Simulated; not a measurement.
# BeGe (triplet): trial inputs and their diagnosis at distance Ge1–Be2 = 1.994 Å

3 inputs are run for BeGe (triplet) as typed; the log has to tell whether the result can be used and what must change.

Program: an electronic-structure code, Gaussian basis. Level of theory: the settings change from run to run. These are calculated values, not measurements.

22 further runs of the same task are left out: 4 for a known fault of the program, 15 that didn't finish, 3 set aside as unsound or not needed. Runs told in other sessions of the task aren't counted.

### 1 The geometry

The geometry derives from a PBE0/def2-TZVP stationary point (not a proven minimum). One bond is set to the value named and the two fragments are kept rigid. No spin-orbit coupling is included. The filled d shell of Ge may be among the frozen orbitals whatever the setting's name suggests.

2 atoms, charge 0, spin multiplicity 3.

Atoms are counted from 1 here; the program's logs count them from 0.

Bond lengths: Ge1–Be2 1.994 Å.

### 2 Try 1

in.yaml

```yaml
crystal:
  periodic: [false, false, false]
  atoms:
    - {symbol: Ge, position_ang: [0.000000, 0.000000, 0.000000]}
    - {symbol: Be, position_ang: [0.000000, 0.000000, 1.994000]}
basis:
  gaussian: {orbitals: cc-pVDZ, fitting: {mean_field: def2-universal-jkfit}, point_charges: [{charge: 0.50, position_ang: [3.492, -0.958, 0.111]}]}
magnetization: {spin_polarized: false, initial_magnetization: 2}
correlation: {method: mp2, frozen_orbitals: {Ge: 9}}
```

Run with:

```
> dft run in.yaml --threads 1 --pin off --events-out ev --progress --plain --max-ram 2393MiB
```

Output:

```text
Functional definition: HF
  name "HF"
  cite "Fock, Z. Phys. 61, 126 (1930) doi:10.1007/BF01340294"
  parent pbe
  exchange = exact_x
  correlation = 0
Error: "frozen_orbitals" has no count for Be
```

Wall time 0.03 s (1 thread of Arm Neoverse V1, shared host).

What is wrong: The run was refused. The frozen-orbital counts are incomplete or too large. Cure: leave frozen_orbitals out, or give each element a count that its core has.

### 3 Try 2

in.yaml

```yaml
crystal:
  periodic: [false, false, false]
  atoms:
    - {symbol: Ge, position_ang: [0.000000, 0.000000, 0.000000]}
    - {symbol: Be, position_ang: [0.000000, 0.000000, 1.994000]}
basis:
  gaussian: {orbitals: cc-pVDZ}
magnetization: {spin_polarized: false, initial_magnetization: 2}
hamiltonian: {xc: {name: r2SCAN}}
correlation: {method: ccsdtqp, electrons: outside_noble_gas}
```

The command is unchanged.

Output:

```text
Error: YAML parse error: error: line 10 column 23: unknown variant `ccsdtqp`, expected one of mp2, rpa, ccsd, ccsd_t, bccd, bccd_t, ccsdt, ccsdt_q, ccsdt_q_b, ccsdtq, fci, sc_nevpt2, fic_nevpt4_sd, fic_mrcisd_q, fic_mrcisd_q_relaxed
  --> <input>:10:23
   |
 8 | magnetization: {spin_polarized: false, initial_magnetization: 2}
 9 | hamiltonian: {xc: {name: r2SCAN}}
10 | correlation: {method: ccsdtqp, electrons: outside_noble_gas}
   |                       ^ unknown variant `ccsdtqp`, expected one of mp2, rpa, ccsd, ccsd_t, bccd, bccd_t, ccsdt, ccsdt_q, ccsdt_q_b, ccsdtq, fci, sc_nevpt2, fic_nevpt4_sd, fic_mrcisd_q, fic_mrcisd_q_relaxed
```

Wall time 0.03 s (1 thread of Arm Neoverse V1, shared host).

What is wrong: The run was refused. The method's name isn't one that the program knows. Fix: name one from the list in the message.

### 4 Try 3

in.yaml

```yaml
crystal:
  periodic: [false, false, false]
  atoms:
    - {symbol: Ge, position_ang: [0.000000, 0.000000, 0.000000]}
    - {symbol: Be, position_ang: [0.000000, 0.000000, 1.994000]}
basis:
  gaussian: {orbitals: def2-SVP}
magnetization: {spin_polarized: true, initial_magnetization: 8}
correlation: {method: ccsd_t, electrons: outside_noble_gas}
```

The command is unchanged.

Output, cut to the lines that bear on the results:

```text
Functional definition: HF
  name "HF"
  cite "Fock, Z. Phys. 61, 126 (1930) doi:10.1007/BF01340294"
  parent pbe
[...]
444 factors; integrals over basis functions are off by at most 2.5e-4 eV
[...]
mean field -56819.07018858 eV, -2088.0623160811 hartree, gradient 2.0e-6 eV, S^2 20.000679; 19 other end points of the search recorded, 0 dependent functions left out
determinant -56819.07018858 eV, -2088.0623160811 hartree, with singles and doubles -56822.72011003 eV, -2088.1964482205 hartree
determinant -56819.00383766 eV, -2088.0598777299 hartree, with singles and doubles -56822.64925708 eV, -2088.1938444227 hartree
determinant -56818.93453677 eV, -2088.0573309692 hartree, with singles and doubles -56822.57418355 eV, -2088.1910855214 hartree
determinant -56816.45487958 eV, -2087.9662052482 hartree, with singles and doubles -56820.08011737 eV, -2088.0994302798 hartree
[...]
determinant -56816.40219350 eV, -2087.9642690706 hartree, with singles and doubles -56819.99000146 eV, -2088.0961185812 hartree
determinant -56816.37898801 eV, -2087.9634162844 hartree, with singles and doubles -56820.01051252 eV, -2088.0968723486 hartree
determinant -56819.07018858 eV, -2088.0623160811 hartree, with singles and doubles -56822.72051115 eV, -2088.1964629616 hartree
determinant -56819.00383766 eV, -2088.0598777299 hartree, with singles and doubles -56822.64985796 eV, -2088.1938665045 hartree
determinant -56818.93453677 eV, -2088.0573309692 hartree, with singles and doubles -56822.57448611 eV, -2088.1910966404 hartree
reference -56819.07018858 eV, -2088.0623160811 hartree; 22, 14 occupied and 19, 27 virtual orbitals, 444 factors
second order -3.51474142 eV of doubles, -0.00000000 eV of singles
cycle   1  -3.65032160 eV  change    9.8e-7 eV  update   4.3e-6
perturbative correction -0.08062114 eV, -0.0029627723 hartree
Total energy: -56822.80113132 eV, -2088.1994256979 hartree
```

Wall time 35 s (1 thread of Arm Neoverse V1, shared host).

What is wrong: The run converged, which proves nothing about the input. Far too many unpaired electrons are asked for. Its energy belongs to the state of multiplicity 9, not to the triplet that was meant. Cure: set initial_magnetization to that of the wanted state.

### 5 How the runs ended

```csv
try,level,ended,cause,time
1,MP2 on ROHF/cc-pVDZ,refused,the frozen-orbital counts are incomplete or too large,0.03 s
2,'ccsdtqp'/cc-pVDZ,refused,the method's name isn't one that the program knows,0.03 s
3,CCSD(T) on UHF/def2-SVP,converged,far too many unpaired electrons are asked for,35 s
```

2 refused, 1 converged. The input that converges on a wrong geometry or spin is the dangerous one: no error points at it, so geometry and ⟨S²⟩ have to be checked.
